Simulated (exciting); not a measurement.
**SrMg: single point with RPBE**

Crystal: SrMg.

```
CELL_PARAMETERS angstrom
0.00000 3.49951 3.49951
3.49951 0.00000 3.49951
3.49951 3.49951 0.00000
ATOMIC_POSITIONS crystal
Sr 0.50000 0.50000 0.50000
Mg 0.00000 0.00000 0.00000
```

The cell comes from a database or a generator and needn't be the stable form of this composition.

```
Program             : exciting sodium
Task                : single point
Functional          : RPBE
Potentials or basis : all-electron LAPW+lo, shipped species files, valence relativity iora*
rgkmax              : 7.8
k mesh              : 7 × 7 × 7
Occupations         : gaussian, width 0.02 eV
Spin                : no spin polarisation
```

```json
{
  "Band gap on the k mesh": "none (metal or under the smearing width)"
}
```

Levels at points of the mesh, in eV from the Fermi level:
```csv
k point,band 6,band 7,band 8,band 9,band 10,band 11,band 12,band 13,band 14,band 15
"(0.00, 0.00, 0.00)",-18.36,-18.36,-18.36,-4.42,1.98,1.98,1.98,2.66,2.66,3.72
```

Run time: 2.8 min on 1 thread of Arm Neoverse V1, on a shared host, peak memory 0.17 GiB.
